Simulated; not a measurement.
# GaH3+ (doublet): correlated methods under varied settings at distance Ga1–H3 = 2.428 Å, part 2 of 2

Gaussian basis; the settings change from run to run. Earlier steps stand in the parts before.

## 7. NEVPT2(3,6)/6-31G

The input, in.yaml:

```yaml
crystal:
  periodic: [false, false, false]
  atoms:
    - {symbol: Ga, position_ang: [0.000000, 0.024344, 0.012374]}
    - {symbol: H, position_ang: [0.000000, -2.048247, 0.012374]}
    - {symbol: H, position_ang: [0.000000, 0.217857, -2.407902]}
    - {symbol: H, position_ang: [0.000000, 0.146449, 1.539544]}
basis:
  gaussian: {orbitals: 6-31G}
total_charge: 1
magnetization: {spin_polarized: false, initial_magnetization: 1}
hamiltonian: {pseudopotentials: {relativity: scalar}}
correlation: {method: sc_nevpt2, electrons: outside_noble_gas, active_space: {window: {electrons: 3, orbitals: 6}}}
scf: {lower_state_search: off}
```

Started as:

```
dft run in.yaml --threads 1 --pin off --events-out ev --progress --plain --max-ram 2393MiB
```

What it wrote:

```text
Functional definition: HF
  name "HF"
  cite "Fock, Z. Phys. 61, 126 (1930) doi:10.1007/BF01340294"
  parent pbe
  exchange = exact_x
  correlation = 0
these checks for a lower state are left out or cut short: stability, starts, cluster_reference, orbital_swaps, neighbouring_geometries, increment
351 factors; integrals over basis functions are off by at most 7.2e-4 eV
mean field evaluation 1: about -52772.9415 eV, gradient 8.2e0 eV
mean field evaluation 2: about -52772.9520 eV, gradient 8.2e0 eV
mean field evaluation 4: about -52773.5902 eV, gradient 1.7e0 eV
mean field evaluation 8: about -52774.0113 eV, gradient 1.4e0 eV
mean field evaluation 16: about -52774.1139 eV, gradient 2.7e-6 eV
mean field -52774.11387324 eV, -1939.4129132625 hartree, gradient 2.7e-6 eV, S^2 0.750000; 0 other end points of the search recorded, 0 dependent functions left out
reference -52774.11387324 eV, -1939.4129132625 hartree; 17, 16 occupied and 18, 19 virtual orbitals, 351 factors
state -52775.43215860 eV, -1939.4613593559 hartree
state -52775.43215860 eV, -1939.4613593559 hartree; corrected -52775.96966040 eV, -1939.4811121825 hartree
Total energy: -52775.96966040 eV, -1939.4811121825 hartree
Relativity: scalar
Checks for a lower state left out: stability, starts, cluster_reference, orbital_swaps, neighbouring_geometries, increment
```

Run time: 0.93 s. Hardware: 1 thread of Arm Neoverse V1, shared host.

From the report: 55 determinants; active occupations 1.80, 1.00, 0.19, 0.01, 0.00, 0.00.

## 8. NEVPT2(13,7)/6-31G

Changes to in.yaml since step 7:

```diff
@@ -12,3 +12,2 @@
 hamiltonian: {pseudopotentials: {relativity: scalar}}
-correlation: {method: sc_nevpt2, electrons: outside_noble_gas, active_space: {window: {electrons: 3, orbitals: 6}}}
-scf: {lower_state_search: off}
+correlation: {method: sc_nevpt2, electrons: all, active_space: {window: {electrons: 13, orbitals: 7}}}
```

Launched as before.

What it wrote:

```text
Functional definition: HF
  name "HF"
  cite "Fock, Z. Phys. 61, 126 (1930) doi:10.1007/BF01340294"
  parent pbe
  exchange = exact_x
  correlation = 0
351 factors; integrals over basis functions are off by at most 7.2e-4 eV
mean field evaluation 1: about -52772.9415 eV, gradient 8.2e0 eV
mean field evaluation 2: about -52772.9520 eV, gradient 8.2e0 eV
mean field evaluation 4: about -52773.5902 eV, gradient 1.7e0 eV
mean field evaluation 8: about -52774.0113 eV, gradient 1.4e0 eV
mean field evaluation 16: about -52774.1139 eV, gradient 2.7e-6 eV
mean field evaluation 32: about -52773.6900 eV, gradient 8.6e-1 eV
mean field -52774.11387324 eV, -1939.4129132625 hartree, gradient 2.7e-6 eV, S^2 0.750000; 2 other end points of the search recorded, 0 dependent functions left out
reference -52774.11387324 eV, -1939.4129132625 hartree; 17, 16 occupied and 18, 19 virtual orbitals, 351 factors
state -52774.11387324 eV, -1939.4129132625 hartree
state -52774.11387324 eV, -1939.4129132625 hartree; corrected -52780.46942452 eV, -1939.6464754642 hartree
state -52773.69783418 eV, -1939.3976241089 hartree
state -52773.69783418 eV, -1939.3976241089 hartree; corrected -52780.05545094 eV, -1939.6312622157 hartree
state -52774.11387324 eV, -1939.4129132625 hartree; corrected -52780.46942452 eV, -1939.6464754642 hartree
WARN: 6 active orbitals are nearly empty or full. The corrections depend on them more than the energy does, and are more stable in an active space without them
Total energy: -52780.46942452 eV, -1939.6464754642 hartree
Relativity: scalar
```

Wall time 2.7 s (1 thread of Arm Neoverse V1, shared host).

From the report: 6 determinants; active occupations 2.00, 2.00, 2.00, 2.00, 2.00, 2.00, 1.00. The report marks this result as in doubt.

## 9. CCSD(T)/6-31G*

The input, in.yaml:

```yaml
crystal:
  periodic: [false, false, false]
  atoms:
    - {symbol: Ga, position_ang: [0.000000, 0.024344, 0.012374]}
    - {symbol: H, position_ang: [0.000000, -2.048247, 0.012374]}
    - {symbol: H, position_ang: [0.000000, 0.217857, -2.407902]}
    - {symbol: H, position_ang: [0.000000, 0.146449, 1.539544]}
basis:
  gaussian: {orbitals: "6-31G*"}
total_charge: 1
magnetization: {spin_polarized: true, initial_magnetization: 1}
hamiltonian: {xc: {name: r2SCAN}}
correlation: {method: ccsd_t, electrons: all}
```

Launched as before.

What it wrote:

```text
Functional definition: r2SCAN
  name "r2SCAN"
  cite "Furness, Kaplan, Ning, Perdew & Sun, J. Phys. Chem. Lett. 11, 8208 (2020) doi:10.1021/acs.jpclett.0c02405"
  cite "Furness, Kaplan, Ning, Perdew & Sun, J. Phys. Chem. Lett. 11, 9248 (2020) doi:10.1021/acs.jpclett.0c03077"
  parent r2scan
  parameter k0 = 0.174
  parameter k1 = 0.065
  parameter a1 = 4.9479
  exchange = r2scan_x(k0 = k0, k1 = k1, a1 = a1)
  correlation = r2scan_c
407 factors; integrals over basis functions are off by at most 4.7e-4 eV
mean field evaluation 1: about -52403.8295 eV, gradient 1.2e1 eV
mean field evaluation 2: about -52403.8244 eV, gradient 1.2e1 eV
mean field evaluation 4: about -52405.3676 eV, gradient 4.2e0 eV
mean field evaluation 8: about -52405.6437 eV, gradient 2.4e-1 eV
mean field evaluation 16: about -52405.6470 eV, gradient 4.5e-4 eV
mean field evaluation 32: about -52405.6470 eV, gradient 2.4e-3 eV
mean field -52405.64697215 eV, -1925.8720044034 hartree, gradient 3.3e-6 eV, S^2 1.017382; 2 other end points of the search recorded, 0 dependent functions left out
reference -52361.02018947 eV, -1924.2320003887 hartree; 17, 16 occupied and 24, 25 virtual orbitals, 407 factors
second order -8.08173620 eV of doubles, -0.52701116 eV of singles
cycle   1  -7.30722381 eV  change     1.3e0 eV  update   1.0e-1
cycle   2  -7.81391424 eV  change   -5.1e-1 eV  update   4.8e-2
cycle   3  -7.91418778 eV  change   -1.0e-1 eV  update   3.0e-2
cycle   4  -7.93277329 eV  change   -1.9e-2 eV  update   2.3e-2
cycle   5  -8.00983366 eV  change   -7.7e-2 eV  update   1.7e-2
cycle   6  -8.03477836 eV  change   -2.5e-2 eV  update   9.3e-3
cycle   7  -8.03434851 eV  change    4.3e-4 eV  update   4.8e-3
cycle   8  -8.04196689 eV  change   -7.6e-3 eV  update   3.0e-3
cycle   9  -8.04227212 eV  change   -3.1e-4 eV  update   1.9e-3
cycle  10  -8.04167054 eV  change    6.0e-4 eV  update   1.2e-3
cycle  11  -8.04357910 eV  change   -1.9e-3 eV  update   7.9e-4
cycle  12  -8.04241587 eV  change    1.2e-3 eV  update   5.5e-4
cycle  13  -8.04296270 eV  change   -5.5e-4 eV  update   3.5e-4
cycle  14  -8.04275414 eV  change    2.1e-4 eV  update   2.1e-4
cycle  15  -8.04277558 eV  change   -2.1e-5 eV  update   1.0e-4
cycle  16  -8.04277362 eV  change    2.0e-6 eV  update   5.5e-5
cycle  17  -8.04278533 eV  change   -1.2e-5 eV  update   3.3e-5
cycle  18  -8.04274403 eV  change    4.1e-5 eV  update   2.0e-5
cycle  19  -8.04270661 eV  change    3.7e-5 eV  update   1.2e-5
cycle  20  -8.04268252 eV  change    2.4e-5 eV  update   6.9e-6
perturbative correction -0.25620893 eV, -0.0094155046 hartree
Total energy: -52369.31908092 eV, -1924.5369790244 hartree
```

Run time: 9 s. Hardware: 1 thread of Arm Neoverse V1, shared host.

From the report: ⟨S²⟩ of the determinant 1.017 (pure doublet: 0.75); correlation -8.2989 eV; T1 0.022; largest double amplitude 0.24. The orbitals are Kohn-Sham ones, so correlation energy and T1 don't compare with those on Hartree-Fock orbitals.

## 10. CCSD/6-31G

Changes to in.yaml since step 9:

```diff
@@ -8,3 +8,3 @@
 basis:
-  gaussian: {orbitals: "6-31G*"}
+  gaussian: {orbitals: 6-31G}
 total_charge: 1
@@ -12,2 +12,3 @@
 hamiltonian: {xc: {name: r2SCAN}}
-correlation: {method: ccsd_t, electrons: all}
+correlation: {method: ccsd, electrons: outside_noble_gas}
+output: {forces: true}
```

The command is unchanged.

What it wrote:

```text
Functional definition: r2SCAN
  name "r2SCAN"
  cite "Furness, Kaplan, Ning, Perdew & Sun, J. Phys. Chem. Lett. 11, 8208 (2020) doi:10.1021/acs.jpclett.0c02405"
  cite "Furness, Kaplan, Ning, Perdew & Sun, J. Phys. Chem. Lett. 11, 9248 (2020) doi:10.1021/acs.jpclett.0c03077"
  parent r2scan
  parameter k0 = 0.174
  parameter k1 = 0.065
  parameter a1 = 4.9479
  exchange = r2scan_x(k0 = k0, k1 = k1, a1 = a1)
  correlation = r2scan_c
348 factors; integrals over basis functions are off by at most 7.2e-4 eV
mean field evaluation 1: about -52401.9098 eV, gradient 1.0e1 eV
mean field evaluation 2: about -52401.9043 eV, gradient 1.0e1 eV
mean field evaluation 4: about -52403.2814 eV, gradient 3.5e0 eV
mean field evaluation 8: about -52403.5068 eV, gradient 2.1e-1 eV
mean field evaluation 16: about -52403.5095 eV, gradient 3.0e-4 eV
mean field evaluation 32: about -52403.5041 eV, gradient 2.6e-1 eV
mean field -52403.50954342 eV, -1925.7934553462 hartree, gradient 2.2e-6 eV, S^2 1.003930; 1 other end points of the search recorded, 0 dependent functions left out
14 core orbitals not correlated: weight in the atoms' cores, before any rotation towards them, 0.993 or more for the frozen orbitals, at most 0.002 for the correlated occupied ones
reference -52359.95805425 eV, -1924.1929676392 hartree; 3, 2 occupied and 18, 19 virtual orbitals, 348 factors
second order -0.94877026 eV of doubles, -0.23747666 eV of singles
cycle   1  -1.45620947 eV  change   -2.7e-1 eV  update   6.3e-2
cycle   2  -1.63919674 eV  change   -1.8e-1 eV  update   3.8e-2
cycle   3  -1.68132173 eV  change   -4.2e-2 eV  update   2.7e-2
cycle   4  -1.74572791 eV  change   -6.4e-2 eV  update   2.2e-2
cycle   5  -1.80240922 eV  change   -5.7e-2 eV  update   1.4e-2
cycle   6  -1.80926103 eV  change   -6.9e-3 eV  update   6.7e-3
cycle   7  -1.81739131 eV  change   -8.1e-3 eV  update   3.9e-3
cycle   8  -1.82018822 eV  change   -2.8e-3 eV  update   2.3e-3
cycle   9  -1.81970656 eV  change    4.8e-4 eV  update   1.3e-3
cycle  10  -1.82045680 eV  change   -7.5e-4 eV  update   8.6e-4
cycle  11  -1.82050362 eV  change   -4.7e-5 eV  update   5.7e-4
cycle  12  -1.82048180 eV  change    2.2e-5 eV  update   3.9e-4
cycle  13  -1.82026823 eV  change    2.1e-4 eV  update   2.0e-4
cycle  14  -1.82038189 eV  change   -1.1e-4 eV  update   9.1e-5
cycle  15  -1.82039176 eV  change   -9.9e-6 eV  update   3.9e-5
cycle  16  -1.82037676 eV  change    1.5e-5 eV  update   2.0e-5
cycle  17  -1.82038134 eV  change   -4.6e-6 eV  update   8.1e-6
cycle  18  -1.82039485 eV  change   -1.4e-5 eV  update   4.4e-6
cycle  19  -1.82040366 eV  change   -8.8e-6 eV  update   2.4e-6
cycle  20  -1.82040748 eV  change   -3.8e-6 eV  update   1.3e-6
cycle  21  -1.82040888 eV  change   -1.4e-6 eV  update   5.7e-7
the calculation of the forces begins
Total energy: -52361.77846312 eV, -1924.2598664315 hartree
Atom 0 at     0.000000     0.024344     0.012374 Å, force    -0.000000    -0.311171    -2.478260 eV/Å
Atom 1 at     0.000000    -2.048247     0.012374 Å, force    -0.000000     0.040713    -0.297393 eV/Å
Atom 2 at     0.000000     0.217857    -2.407902 Å, force    -0.000000    -0.169638     1.783823 eV/Å
Atom 3 at     0.000000     0.146449     1.539544 Å, force    -0.000000     0.440097     0.991830 eV/Å
Dipole moment:    -0.000000    -0.041938    -0.065673 e Å
```

Run time: 6.5 s. Hardware: 1 thread of Arm Neoverse V1, shared host.

From the report: ⟨S²⟩ of the determinant 1.004 (pure doublet: 0.75); correlation -1.8204 eV; T1 0.056; largest double amplitude 0.25. The orbitals are Kohn-Sham ones, so correlation energy and T1 don't compare with those on Hartree-Fock orbitals.

## 11. The runs in one table

Where basis and cores are those of an earlier FCI/cc-pVDZ run (-52370.6232 eV), and the records show the same count of frozen orbitals and kind of state, the miss against it is given; a blank cell means that this couldn't be shown. † marks a result that the program doubts.

```csv
level,correlated,functions,energy (eV),from FCI (meV),time
"CASCI(1,8)/6-31G (relativity set)",,35,-52774.1140,,0.96 s
MP2 on UHF/cc-pVDZ,outside noble gas,42,-52369.7363,886.9,1.2 s
"NEVPT2(1,9)/def2-SVP (beside a point charge) †",outside noble gas,47,-52362.0026,,5.5 s
HF (ROHF)/def2-SVPD,,62,-52362.1580,,0.57 s
CCSDT(Q) on ROHF/def2-mTZVP,outside noble gas,45,-52371.2182,,11 s
"NEVPT2(3,6)/6-31G (relativity set)",outside noble gas,35,-52775.9697,,0.93 s
"NEVPT2(13,7)/6-31G (relativity set) †",all,35,-52780.4694,,2.7 s
CCSD(T)/6-31G* (on r2SCAN orbitals),all,41,-52369.3191,,9 s
CCSD/6-31G (on r2SCAN orbitals),outside noble gas,35,-52361.7785,,6.5 s
```

## 12. Results

What follows sums up all 2 parts.

| quantity | value |
| --- | --- |
| runs | 9 |
| quickest | HF (ROHF)/def2-SVPD, 0.57 s |
| slowest | CCSDT(Q) on ROHF/def2-mTZVP, 11 s |

**Reading.** Total energies in different bases, with other cores or another treatment of relativity can't be set against each other. «valence» and «outside noble gas» are the program's key words; the logs give how many orbitals each freezes, and for Ga to Kr the 3d shell needn't follow the word's plain sense. CCSDT(Q) on ROHF/def2-mTZVP took 18 times as long as HF (ROHF)/def2-SVPD; the jobs differ in more than the method.
